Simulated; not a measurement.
# SrPd3O4: from the listed structure to its properties

The task, for SrPd3O4: find the equilibrium cell and compute bands, density of states and charges.

Computed with an electronic-structure code (DFT r2SCAN, scalar-relativistic, plane waves, PAW, unless a step's input says otherwise).

**Experimental background.**

“Electron-phonon coupling in APd3O4: A = Ca, Sr, and Sr0.85Li0.15”, 2020, arxiv:2010.08813 quotes, for a ceramic of SrPd3O4: band gap 0.22 eV (from transport).

From “Bonding and Electronic Nature of the Anionic Framework in LaPd3S4”, 2022, arxiv:2207.03387, for a powder of SrPd3O4: lattice constant a 5.826 Å.

How close the calculation comes is told below.

## 1. The starting structure

It takes space group Pm-3n (No. 223, cubic). Conventional cell: a = 5.826 Å, b = 5.826 Å, c = 5.826 Å, α = 90.00°, β = 90.00°, γ = 90.00°. Around Sr (site symmetry m-3) lie 8 O at 2.52 Å. Pd (site symmetry -4m2) has 4 O at 2.06 Å in its first shell of neighbours. O (site symmetry 32) has 3 Pd at 2.06 Å and 2 Sr at 2.52 Å in its first shell of neighbours.

Structure file:

```cif
data_structure
_symmetry_space_group_name_H-M 'P 1'
_symmetry_Int_Tables_number 1
_cell_length_a 5.8260
_cell_length_b 5.8260
_cell_length_c 5.8260
_cell_angle_alpha 90.000
_cell_angle_beta 90.000
_cell_angle_gamma 90.000
_cell_volume 197.75
loop_
_atom_site_label
_atom_site_type_symbol
_atom_site_fract_x
_atom_site_fract_y
_atom_site_fract_z
_atom_site_occupancy
Sr1 Sr 0.00000 0.00000 0.00000 1
Sr2 Sr 0.50000 0.50000 0.50000 1
Pd1 Pd 0.25000 0.00000 0.50000 1
Pd2 Pd 0.50000 0.75000 0.00000 1
Pd3 Pd 0.75000 0.00000 0.50000 1
Pd4 Pd 0.50000 0.25000 0.00000 1
Pd5 Pd 0.00000 0.50000 0.75000 1
Pd6 Pd 0.00000 0.50000 0.25000 1
O1 O 0.25000 0.25000 0.25000 1
O2 O 0.25000 0.75000 0.75000 1
O3 O 0.75000 0.75000 0.25000 1
O4 O 0.75000 0.25000 0.75000 1
O5 O 0.75000 0.75000 0.75000 1
O6 O 0.75000 0.25000 0.25000 1
O7 O 0.25000 0.25000 0.75000 1
O8 O 0.25000 0.75000 0.25000 1
```

Source of the structure: the Crystallography Open Database.

## 2. Probe: one point at the start

File input.yaml:

```yaml
crystal:
  lattice:
    - [5.826, 0.0, 0.0]
    - [0.0, 5.826, 0.0]
    - [0.0, 0.0, 5.826]
  atoms:
    - { symbol: Sr, position: [0.0, 0.0, 0.0] }
    - { symbol: Sr, position: [0.5, 0.5, 0.5] }
    - { symbol: Pd, position: [0.25, 0.0, 0.5] }
    - { symbol: Pd, position: [0.5, 0.75, 0.0] }
    - { symbol: Pd, position: [0.75, 0.0, 0.5] }
    - { symbol: Pd, position: [0.5, 0.25, 0.0] }
    - { symbol: Pd, position: [0.0, 0.5, 0.75] }
    - { symbol: Pd, position: [0.0, 0.5, 0.25] }
    - { symbol: O, position: [0.25, 0.25, 0.25] }
    - { symbol: O, position: [0.25, 0.75, 0.75] }
    - { symbol: O, position: [0.75, 0.75, 0.25] }
    - { symbol: O, position: [0.75, 0.25, 0.75] }
    - { symbol: O, position: [0.75, 0.75, 0.75] }
    - { symbol: O, position: [0.75, 0.25, 0.25] }
    - { symbol: O, position: [0.25, 0.25, 0.75] }
    - { symbol: O, position: [0.25, 0.75, 0.25] }
basis:
  ecutwfc: 500
kpoints:
  mp_grid: { grid: [4, 4, 4] }
hamiltonian:
  xc: r2scan
scf:
  occupations: { method: gaussian, width: 0.1 }
output:
  forces: true
  stress: true
  eigenvalues: true
```

Started as:

```console
> dft run input.yaml --threads 8 --pin off --max-ram 22528MiB --backend cpu --events-out ev --progress --plain --runs-dir out
```

The log of the run, shortened:

```text
Warning: RAYON_NUM_THREADS=8 ignored (pool sized by the plan → 8); use --threads N
[...]
Pseudopotentials: kind: paw
Pseudopotential: Sr, paw, valence charge 10, recommended cutoff 500 eV (meta_gga), Sr.paw
Pseudopotential: Pd, paw, valence charge 18, recommended cutoff 500 eV (meta_gga), Pd.paw
Pseudopotential: O, paw, valence charge 6, recommended cutoff 500 eV (meta_gga), O.paw
Functional definition: r2SCAN
[...]
Crystal: 16 atoms, lattice volume = 197.748 Å³
Basis set: ecut = 500 eV, 4945 PW (Γ), exchange–correlation on 180×180×180 points (64 copies of the dense FFT grid, shifted against one another)
Bands: 106, of which v1, the nominal top of the filled ones, is band 88 counted from 1 (87 counted from 0)
[...]
Entropy (-TS):   -0.013180 eV (-0.824 meV/atom)
Fermi energy:    13.698016 eV
[...]
--- Forces (eV/Å), atoms counted from 1 ---
  atom   1  Sr    -0.00000000     0.00000000    -0.00000000
  atom   2  Sr    -0.00000000    -0.00000000    -0.00000000
  atom   3  Pd     0.00000000     0.00000000     0.00000000
  atom   4  Pd    -0.00000000     0.00000000     0.00000000
  atom   5  Pd    -0.00000000    -0.00000000     0.00000000
  atom   6  Pd     0.00000000     0.00000000     0.00000000
  atom   7  Pd     0.00000000     0.00000000     0.00000000
  atom   8  Pd     0.00000000     0.00000000    -0.00000000
[...]
--- Stress (GPa, compression-positive) ---
        1.662835       0.000000       0.000000
        0.000000       1.662835       0.000000
        0.000000       0.000000       1.662835
  P = ⅓ Tr σ = 1.6628 GPa (16.628 kbar)
--- Band table (eV; the first three rows and the last of 10) ---
[...]
```

Wall time 6.5 s (8 threads of Intel Xeon Platinum 8488C (Sapphire Rapids), shared host); peak memory 1.7 GiB.

Read-out: pressure 1.7 GPa, largest force 0.00 eV/Å, gap on this mesh none (metal). The gap decides the next run's mesh: 6×6×6 points.

(Continued in part 2 of 3.)
